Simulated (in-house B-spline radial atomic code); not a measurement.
**Mt³⁸⁺: binding energies from hole states**

Aim: binding energies of the shells of Mt³⁸⁺, from runs with electrons taken out, set against the orbital energies of the parent.

The numbers are computed with in-house B-spline radial atomic code version 1 (Dirac-Hartree-Fock, average of configuration, Fermi nucleus, basis-set limit), except any that are marked as measured or tabulated.

**1. The atom as given**

```
element       : meitnerium (Z = 109)
charge        : +38
electrons     : 71
configuration : [Xe] 4f14 5d3
Hamiltonian   : Dirac-Coulomb
nucleus       : Fermi, rms radius 6.020 fm
```

The outer shells:

[Xe] 4f14 5d3
```
[Xe] core
4f [↑↓][↑↓][↑↓][↑↓][↑↓][↑↓][↑↓]
5d [↑ ][↑ ][↑ ][  ][  ]
```

The boxes draw the filling by Hund's rule, which heavy ions in jj coupling don't follow; these runs average over all states of the configuration.

Input settings:

```ini
Z = 109
electrons = 71.0
configuration = [Xe] 4f14 5d3
hamiltonian = dirac
method = hf
spin_polarised = False
nucleus = fermi
rms_radius = 6.019619753085271
mass_number = 277
atomic_mass = 277.153525
speed_of_light = 137.035999084
```

This reference run was done before. Its total energy is -43231.184758 hartree, and its levels are (the highest eight at most):

```
orbital  occupation  energy (eV)  <r> (bohr)
  4d5/2           6     -2629.11      0.2767
  4f5/2           6     -2151.22      0.2550
  4f7/2           8     -2119.06      0.2600
  5s1/2           2     -1845.01      0.4577
  5p1/2           2     -1730.54      0.4622
  5p3/2           4     -1517.53      0.5230
  5d3/2         1.2     -1355.05      0.5352
  5d5/2         1.8     -1320.14      0.5511
```

**2. The 1s hole**

The settings differ from step 1 so:

```diff
@@ -1,4 +1,4 @@
 Z = 109
-electrons = 71.0
-configuration = [Xe] 4f14 5d3
+electrons = 70.0
+configuration = 1s1 2s2 2p6 3s2 3p6 3d10 4s2 4p6 4d10 4f14 5s2 5p6 5d3
 hamiltonian = dirac
```

Results of the run (chosen fields of its result record, rounded):

```text
{
  "status": "converged",
  "iterations": 9,
  "energy [hartree]": {"total": -36616.8310792, "kinetic": 49519.3787662, "nuclear": -96985.942165, "coulomb": 11335.5151839, "exact_exchange": -485.782864295},
  "breit [hartree]": {"gaunt": 43.02726, "retardation": -5.560774, "frequency_dependence": -1.25204},
  "qed [hartree]": {"self_energy": 48.70853, "uehling": -16.04121, "wichmann_kroll": 0.9961366},
  "recoil [hartree]": 0.04065841,
  "total_with_corrections [hartree]": -36546.9125196,
  "orbitals [hartree, bohr; first row names the columns]": [
    ["name", "occ", "eps", "<r>"],
    ["1s1/2", 1.0, -6705.1861, 0.010326],
    ["2s1/2", 2.0, -1398.0588, 0.042076],
    ["2p1/2", 2.0, -1368.3008, 0.032781],
    ["2p3/2", 4.0, -1014.1572, 0.045617],
    ["3s1/2", 2.0, -412.3405, 0.11082],
    ["3p1/2", 2.0, -396.01948, 0.10241],
    ["3p3/2", 4.0, -309.93211, 0.12506],
    ["3d3/2", 4.0, -282.15787, 0.10675],
    ["3d5/2", 6.0, -266.9128, 0.11306],
    ["4s1/2", 2.0, -151.51189, 0.23651],
    ["4p1/2", 2.0, -143.21737, 0.23155],
    ["4p3/2", 4.0, -118.23222, 0.27099],
    ["4d3/2", 4.0, -104.5551, 0.26221],
    ["4d5/2", 6.0, -100.29731, 0.27292],
    ["4f5/2", 6.0, -82.451764, 0.2511],
    ["4f7/2", 8.0, -81.204067, 0.25605],
    ["5s1/2", 2.0, -70.39983, 0.45136],
    ["5p1/2", 2.0, -66.294017, 0.45437],
    ["5p3/2", 4.0, -58.079166, 0.51472],
    ["5d3/2", 1.2, -52.00621, 0.52572],
    ["5d5/2", 1.8, -50.645138, 0.54155]
  ],
  "sum_r [bohr^k]": {"-1": 890.2061, "1": 16.11204, "2": 5.802891},
  "energy_minus_base [hartree]": 6614.35368,
  "energy_minus_base_with_corrections [hartree]": 6564.13034
}
```

Wall time 1.1 s (1 thread, shared host).

energy_minus_base is the energy less that of the reference run.

Radial density 4πr²n(r) and radial functions P(r) = rR(r):

```
r (bohr)      4πr²n    1s1/2    5d5/2
 0.00108      42.34   4.5456   0.0001
 0.00160      61.48   5.4801   0.0002
 0.00237      84.08   6.4214   0.0005
 0.00351      105.9   7.2226   0.0016
 0.00519      119.8   7.6513   0.0047
 0.00770      120.8   7.4233   0.0133
  0.0114      119.5   6.3262   0.0363
  0.0169      145.7   4.4479   0.0930
  0.0250      201.4   2.3689   0.2157
  0.0371      214.9   0.8324   0.4341
  0.0550      182.1   0.1631   0.6875
  0.0815      216.7   0.0122   0.6957
   0.121      186.4  -0.0028   0.0670
   0.179      153.5  -0.0002  -0.8768
   0.265      148.0   0.0011  -0.6987
   0.393      60.98  -0.0001   0.9388
   0.582      27.38  -0.0004   1.6100
   0.863      2.338  -0.0001   0.6267
    1.28    0.01113   0.0000   0.0532
    1.90  8.847e-07   0.0000   0.0006
```

On the record's full grid the radial density has clear maxima near r = 0.0063, 0.030, 0.099, 0.22 bohr.

**3. The 2s hole**

The settings differ from step 2 so:

```diff
@@ -2,3 +2,3 @@
 electrons = 70.0
-configuration = 1s1 2s2 2p6 3s2 3p6 3d10 4s2 4p6 4d10 4f14 5s2 5p6 5d3
+configuration = 1s2 2s1 2p6 3s2 3p6 3d10 4s2 4p6 4d10 4f14 5s2 5p6 5d3
 hamiltonian = dirac
```

Result record:

```text
{
  "status": "converged",
  "iterations": 9,
  "energy [hartree]": {"total": -41860.4225181, "kinetic": 57530.4225595, "nuclear": -110390.09081, "coulomb": 11547.1799667, "exact_exchange": -547.934234807},
  "breit [hartree]": {"gaunt": 74.28792, "retardation": -7.555265, "frequency_dependence": -2.349597},
  "qed [hartree]": {"self_energy": 70.04809, "uehling": -23.60536, "wichmann_kroll": 1.476131},
  "recoil [hartree]": 0.0412559,
  "total_with_corrections [hartree]": -41748.0793453,
  "orbitals [hartree, bohr; first row names the columns]": [
    ["name", "occ", "eps", "<r>"],
    ["1s1/2", 2.0, -6643.3844, 0.010342],
    ["2s1/2", 1.0, -1390.3838, 0.042411],
    ["2p1/2", 2.0, -1352.0676, 0.033108],
    ["2p3/2", 4.0, -1006.9253, 0.045867],
    ["3s1/2", 2.0, -410.23101, 0.11119],
    ["3p1/2", 2.0, -393.22718, 0.10301],
    ["3p3/2", 4.0, -308.7458, 0.12546],
    ["3d3/2", 4.0, -281.90572, 0.10694],
    ["3d5/2", 6.0, -266.80175, 0.11319],
    ["4s1/2", 2.0, -150.95567, 0.23722],
    ["4p1/2", 2.0, -142.47777, 0.23257],
    ["4p3/2", 4.0, -117.91942, 0.27165],
    ["4d3/2", 4.0, -104.49172, 0.26246],
    ["4d5/2", 6.0, -100.2756, 0.27308],
    ["4f5/2", 6.0, -82.549239, 0.2509],
    ["4f7/2", 8.0, -81.298538, 0.25585],
    ["5s1/2", 2.0, -70.22226, 0.45246],
    ["5p1/2", 2.0, -66.061207, 0.45595],
    ["5p3/2", 4.0, -57.976855, 0.51565],
    ["5d3/2", 1.2, -51.986399, 0.52604],
    ["5d5/2", 1.8, -50.637864, 0.54173]
  ],
  "sum_r [bohr^k]": {"-1": 1013.374, "1": 16.10248, "2": 5.815766},
  "energy_minus_base [hartree]": 1370.76224,
  "energy_minus_base_with_corrections [hartree]": 1362.96351
}
```

Run time: 0.99 s. Hardware: 1 thread, shared host.

**4. The 2p1/2 hole**

In configurations, a minus sign after the shell means j = l − 1/2 and a plus sign j = l + 1/2; the count of electrons follows.

The settings differ from step 3 so:

```diff
@@ -2,3 +2,3 @@
 electrons = 70.0
-configuration = 1s2 2s1 2p6 3s2 3p6 3d10 4s2 4p6 4d10 4f14 5s2 5p6 5d3
+configuration = 1s2 2s2 2p-1 2p+4 3s2 3p6 3d10 4s2 4p6 4d10 4f14 5s2 5p6 5d3
 hamiltonian = dirac
```

Result record:

```text
{
  "status": "converged",
  "iterations": 9,
  "energy [hartree]": {"total": -41899.2689672, "kinetic": 57567.5510632, "nuclear": -110425.899722, "coulomb": 11508.4399281, "exact_exchange": -549.360236433},
  "breit [hartree]": {"gaunt": 71.09857, "retardation": -7.368621, "frequency_dependence": -2.34448},
  "qed [hartree]": {"self_energy": 73.98642, "uehling": -24.94239, "wichmann_kroll": 1.544247},
  "recoil [hartree]": 0.04676484,
  "total_with_corrections [hartree]": -41787.2484576,
  "orbitals [hartree, bohr; first row names the columns]": [
    ["name", "occ", "eps", "<r>"],
    ["1s1/2", 2.0, -6652.0811, 0.010332],
    ["2s1/2", 2.0, -1390.6377, 0.042268],
    ["2p1/2", 1.0, -1357.597, 0.033211],
    ["2p3/2", 4.0, -1010.0551, 0.045785],
    ["3s1/2", 2.0, -410.98493, 0.11112],
    ["3p1/2", 2.0, -393.14897, 0.1029],
    ["3p3/2", 4.0, -309.16485, 0.12533],
    ["3d3/2", 4.0, -281.86066, 0.10693],
    ["3d5/2", 6.0, -266.96019, 0.1131],
    ["4s1/2", 2.0, -151.14492, 0.237],
    ["4p1/2", 2.0, -142.46947, 0.23254],
    ["4p3/2", 4.0, -118.02912, 0.27143],
    ["4d3/2", 4.0, -104.47895, 0.26246],
    ["4d5/2", 6.0, -100.31758, 0.27295],
    ["4f5/2", 6.0, -82.524156, 0.25095],
    ["4f7/2", 8.0, -81.275793, 0.2559],
    ["5s1/2", 2.0, -70.281753, 0.45211],
    ["5p1/2", 2.0, -66.059349, 0.45593],
    ["5p3/2", 4.0, -58.0128, 0.51534],
    ["5d3/2", 1.2, -51.98263, 0.52606],
    ["5d5/2", 1.8, -50.651611, 0.54155]
  ],
  "sum_r [bohr^k]": {"-1": 1013.746, "1": 16.10596, "2": 5.812666},
  "energy_minus_base [hartree]": 1331.91579,
  "energy_minus_base_with_corrections [hartree]": 1323.7944
}
```

Wall time 0.99 s (1 thread, shared host).

**5. The 2p3/2 hole**

The settings differ from step 4 so:

```diff
@@ -2,3 +2,3 @@
 electrons = 70.0
-configuration = 1s2 2s2 2p-1 2p+4 3s2 3p6 3d10 4s2 4p6 4d10 4f14 5s2 5p6 5d3
+configuration = 1s2 2s2 2p-2 2p+3 3s2 3p6 3d10 4s2 4p6 4d10 4f14 5s2 5p6 5d3
 hamiltonian = dirac
```

Result record:

```text
{
  "status": "converged",
  "iterations": 9,
  "energy [hartree]": {"total": -42240.7577792, "kinetic": 59082.7639565, "nuclear": -112332.910624, "coulomb": 11566.1235473, "exact_exchange": -556.734658539},
  "breit [hartree]": {"gaunt": 74.68164, "retardation": -7.34028, "frequency_dependence": -1.786666},
  "qed [hartree]": {"self_energy": 74.52004, "uehling": -25.38719, "wichmann_kroll": 1.577685},
  "recoil [hartree]": 0.04423234,
  "total_with_corrections [hartree]": -42124.4483238,
  "orbitals [hartree, bohr; first row names the columns]": [
    ["name", "occ", "eps", "<r>"],
    ["1s1/2", 2.0, -6639.9615, 0.010339],
    ["2s1/2", 2.0, -1387.3734, 0.042327],
    ["2p1/2", 2.0, -1351.9191, 0.033136],
    ["2p3/2", 3.0, -1007.7002, 0.046039],
    ["3s1/2", 2.0, -410.41641, 0.11124],
    ["3p1/2", 2.0, -393.05102, 0.10305],
    ["3p3/2", 4.0, -308.51334, 0.12541],
    ["3d3/2", 4.0, -281.90336, 0.10695],
    ["3d5/2", 6.0, -266.61919, 0.11327],
    ["4s1/2", 2.0, -150.99796, 0.23719],
    ["4p1/2", 2.0, -142.43341, 0.23264],
    ["4p3/2", 4.0, -117.86226, 0.27174],
    ["4d3/2", 4.0, -104.49589, 0.26246],
    ["4d5/2", 6.0, -100.23559, 0.27319],
    ["4f5/2", 6.0, -82.560801, 0.25088],
    ["4f7/2", 8.0, -81.307614, 0.25584],
    ["5s1/2", 2.0, -70.235172, 0.4524],
    ["5p1/2", 2.0, -66.047309, 0.45604],
    ["5p3/2", 4.0, -57.958242, 0.51581],
    ["5d3/2", 1.2, -51.987758, 0.52603],
    ["5d5/2", 1.8, -50.625351, 0.54187]
  ],
  "sum_r [bohr^k]": {"-1": 1031.25, "1": 16.10177, "2": 5.817323},
  "energy_minus_base [hartree]": 990.426979,
  "energy_minus_base_with_corrections [hartree]": 986.594532
}
```

Wall time 1 s (1 thread, shared host).

**6. The 3s hole**

The settings differ from step 5 so:

```diff
@@ -2,3 +2,3 @@
 electrons = 70.0
-configuration = 1s2 2s2 2p-2 2p+3 3s2 3p6 3d10 4s2 4p6 4d10 4f14 5s2 5p6 5d3
+configuration = 1s2 2s2 2p6 3s1 3p6 3d10 4s2 4p6 4d10 4f14 5s2 5p6 5d3
 hamiltonian = dirac
```

Result record:

```text
{
  "status": "converged",
  "iterations": 9,
  "energy [hartree]": {"total": -42829.4389055, "kinetic": 59381.15445, "nuclear": -113339.294814, "coulomb": 11696.6001948, "exact_exchange": -567.89873657},
  "breit [hartree]": {"gaunt": 78.13678, "retardation": -7.935264, "frequency_dependence": -2.286464},
  "qed [hartree]": {"self_energy": 73.82001, "uehling": -24.92332, "wichmann_kroll": 1.552091},
  "recoil [hartree]": 0.0425898,
  "total_with_corrections [hartree]": -42711.0324806,
  "orbitals [hartree, bohr; first row names the columns]": [
    ["name", "occ", "eps", "<r>"],
    ["1s1/2", 2.0, -6627.8463, 0.010342],
    ["2s1/2", 2.0, -1380.3102, 0.04244],
    ["2p1/2", 2.0, -1342.4945, 0.033227],
    ["2p3/2", 4.0, -1000.0434, 0.046021],
    ["3s1/2", 1.0, -408.86022, 0.11189],
    ["3p1/2", 2.0, -390.15135, 0.10351],
    ["3p3/2", 4.0, -306.60228, 0.12607],
    ["3d3/2", 4.0, -279.80394, 0.10761],
    ["3d5/2", 6.0, -265.0445, 0.11383],
    ["4s1/2", 2.0, -150.48171, 0.23767],
    ["4p1/2", 2.0, -141.94826, 0.23336],
    ["4p3/2", 4.0, -117.53115, 0.27244],
    ["4d3/2", 4.0, -104.13325, 0.26338],
    ["4d5/2", 6.0, -99.980583, 0.27392],
    ["4f5/2", 6.0, -82.57973, 0.2512],
    ["4f7/2", 8.0, -81.341086, 0.25609],
    ["5s1/2", 2.0, -70.083214, 0.45329],
    ["5p1/2", 2.0, -65.901573, 0.45705],
    ["5p3/2", 4.0, -57.851091, 0.51677],
    ["5d3/2", 1.2, -51.873436, 0.52729],
    ["5d5/2", 1.8, -50.542522, 0.54285]
  ],
  "sum_r [bohr^k]": {"-1": 1040.469, "1": 16.07519, "2": 5.830617},
  "energy_minus_base [hartree]": 401.745853,
  "energy_minus_base_with_corrections [hartree]": 400.010375
}
```

It took 0.99 s on 1 thread, shared host.

**7. The 3p1/2 hole**

The settings differ from step 6 so:

```diff
@@ -2,3 +2,3 @@
 electrons = 70.0
-configuration = 1s2 2s2 2p6 3s1 3p6 3d10 4s2 4p6 4d10 4f14 5s2 5p6 5d3
+configuration = 1s2 2s2 2p6 3s2 3p-1 3p+4 3d10 4s2 4p6 4d10 4f14 5s2 5p6 5d3
 hamiltonian = dirac
```

Result record:

```text
{
  "status": "converged",
  "iterations": 9,
  "energy [hartree]": {"total": -42847.6239082, "kinetic": 59403.6984653, "nuclear": -113365.81985, "coulomb": 11683.0587222, "exact_exchange": -568.561245429},
  "breit [hartree]": {"gaunt": 77.49832, "retardation": -7.904629, "frequency_dependence": -2.318734},
  "qed [hartree]": {"self_energy": 74.70443, "uehling": -25.23433, "wichmann_kroll": 1.567389},
  "recoil [hartree]": 0.04396035,
  "total_with_corrections [hartree]": -42729.2675093,
  "orbitals [hartree, bohr; first row names the columns]": [
    ["name", "occ", "eps", "<r>"],
    ["1s1/2", 2.0, -6629.6009, 0.01034],
    ["2s1/2", 2.0, -1381.4093, 0.0424],
    ["2p1/2", 2.0, -1342.7498, 0.033253],
    ["2p3/2", 4.0, -1000.778, 0.046011],
    ["3s1/2", 2.0, -408.25828, 0.1116],
    ["3p1/2", 1.0, -391.27726, 0.1038],
    ["3p3/2", 4.0, -307.23235, 0.12596],
    ["3d3/2", 4.0, -279.58685, 0.10758],
    ["3d5/2", 6.0, -265.3981, 0.11376],
    ["4s1/2", 2.0, -150.64174, 0.23769],
    ["4p1/2", 2.0, -141.84046, 0.2332],
    ["4p3/2", 4.0, -117.60252, 0.27233],
    ["4d3/2", 4.0, -104.14659, 0.26332],
    ["4d5/2", 6.0, -100.0213, 0.27381],
    ["4f5/2", 6.0, -82.547265, 0.25127],
    ["4f7/2", 8.0, -81.364397, 0.25595],
    ["5s1/2", 2.0, -70.126203, 0.45309],
    ["5p1/2", 2.0, -65.876078, 0.45715],
    ["5p3/2", 4.0, -57.872182, 0.5166],
    ["5d3/2", 1.2, -51.879409, 0.52722],
    ["5d5/2", 1.8, -50.555151, 0.54271]
  ],
  "sum_r [bohr^k]": {"-1": 1040.723, "1": 16.07863, "2": 5.8293},
  "energy_minus_base [hartree]": 383.56085,
  "energy_minus_base_with_corrections [hartree]": 381.775347
}
```

It took 1 s on 1 thread, shared host.

**8. The 3p3/2 hole**

The settings differ from step 7 so:

```diff
@@ -2,3 +2,3 @@
 electrons = 70.0
-configuration = 1s2 2s2 2p6 3s2 3p-1 3p+4 3d10 4s2 4p6 4d10 4f14 5s2 5p6 5d3
+configuration = 1s2 2s2 2p6 3s2 3p-2 3p+3 3d10 4s2 4p6 4d10 4f14 5s2 5p6 5d3
 hamiltonian = dirac
```

Result record:

```text
{
  "status": "converged",
  "iterations": 9,
  "energy [hartree]": {"total": -42930.4039678, "kinetic": 59773.1510619, "nuclear": -113846.317093, "coulomb": 11714.1679965, "exact_exchange": -571.40593339},
  "breit [hartree]": {"gaunt": 78.27569, "retardation": -7.906421, "frequency_dependence": -2.156683},
  "qed [hartree]": {"self_energy": 74.8335, "uehling": -25.3568, "wichmann_kroll": 1.576393},
  "recoil [hartree]": 0.04322452,
  "total_with_corrections [hartree]": -42811.095067,
  "orbitals [hartree, bohr; first row names the columns]": [
    ["name", "occ", "eps", "<r>"],
    ["1s1/2", 2.0, -6626.5339, 0.010342],
    ["2s1/2", 2.0, -1379.9118, 0.042418],
    ["2p1/2", 2.0, -1341.7586, 0.033231],
    ["2p3/2", 4.0, -999.2156, 0.046064],
    ["3s1/2", 2.0, -407.69017, 0.11165],
    ["3p1/2", 2.0, -390.20939, 0.10356],
    ["3p3/2", 3.0, -306.85396, 0.12648],
    ["3d3/2", 4.0, -279.51603, 0.10769],
    ["3d5/2", 6.0, -264.56285, 0.1139],
    ["4s1/2", 2.0, -150.52905, 0.23787],
    ["4p1/2", 2.0, -141.89258, 0.23346],
    ["4p3/2", 4.0, -117.45559, 0.27228],
    ["4d3/2", 4.0, -104.082, 0.26353],
    ["4d5/2", 6.0, -99.921303, 0.27411],
    ["4f5/2", 6.0, -82.557421, 0.25135],
    ["4f7/2", 8.0, -81.283165, 0.25637],
    ["5s1/2", 2.0, -70.094014, 0.45329],
    ["5p1/2", 2.0, -65.885033, 0.45717],
    ["5p3/2", 4.0, -57.827492, 0.51693],
    ["5d3/2", 1.2, -51.856778, 0.52748],
    ["5d5/2", 1.8, -50.522866, 0.54308]
  ],
  "sum_r [bohr^k]": {"-1": 1045.134, "1": 16.06906, "2": 5.831915},
  "energy_minus_base [hartree]": 300.78079,
  "energy_minus_base_with_corrections [hartree]": 299.947789
}
```

It took 1 s on 1 thread, shared host.

**9. What the holes cost**

| hole | ΔSCF (eV) | with Breit, QED, recoil (eV) | −ε of the parent (eV) | −ε less ΔSCF (eV) |
| --- | --- | --- | --- | --- |
| 1s | 179985.7 | 178619.1 | 180092.0 | 106.27 |
| 2s | 37300.3 | 37088.1 | 37355.8 | 55.41 |
| 2p1/2 | 36243.3 | 36022.3 | 36306.3 | 63.04 |
| 2p3/2 | 26950.9 | 26846.6 | 27003.0 | 52.06 |
| 3s | 10932.1 | 10884.8 | 10957.7 | 25.69 |
| 3p1/2 | 10437.2 | 10388.6 | 10465.0 | 27.78 |
| 3p3/2 | 8184.66 | 8162.00 | 8206.95 | 22.29 |

What this shows: Every ΔSCF value lies below −ε, since the other electrons relax into the hole: by 106.3 eV for 1s and 22.29 eV for 3p3/2. The difference of the 1s and 2p3/2 holes gives a Kα1 line at 151772.5 eV for this charge state (with Breit, QED and recoil). The spin-orbit splitting of the 2p hole is 9175.68 eV with those corrections. Values are for the free ion, measured from the vacuum level.
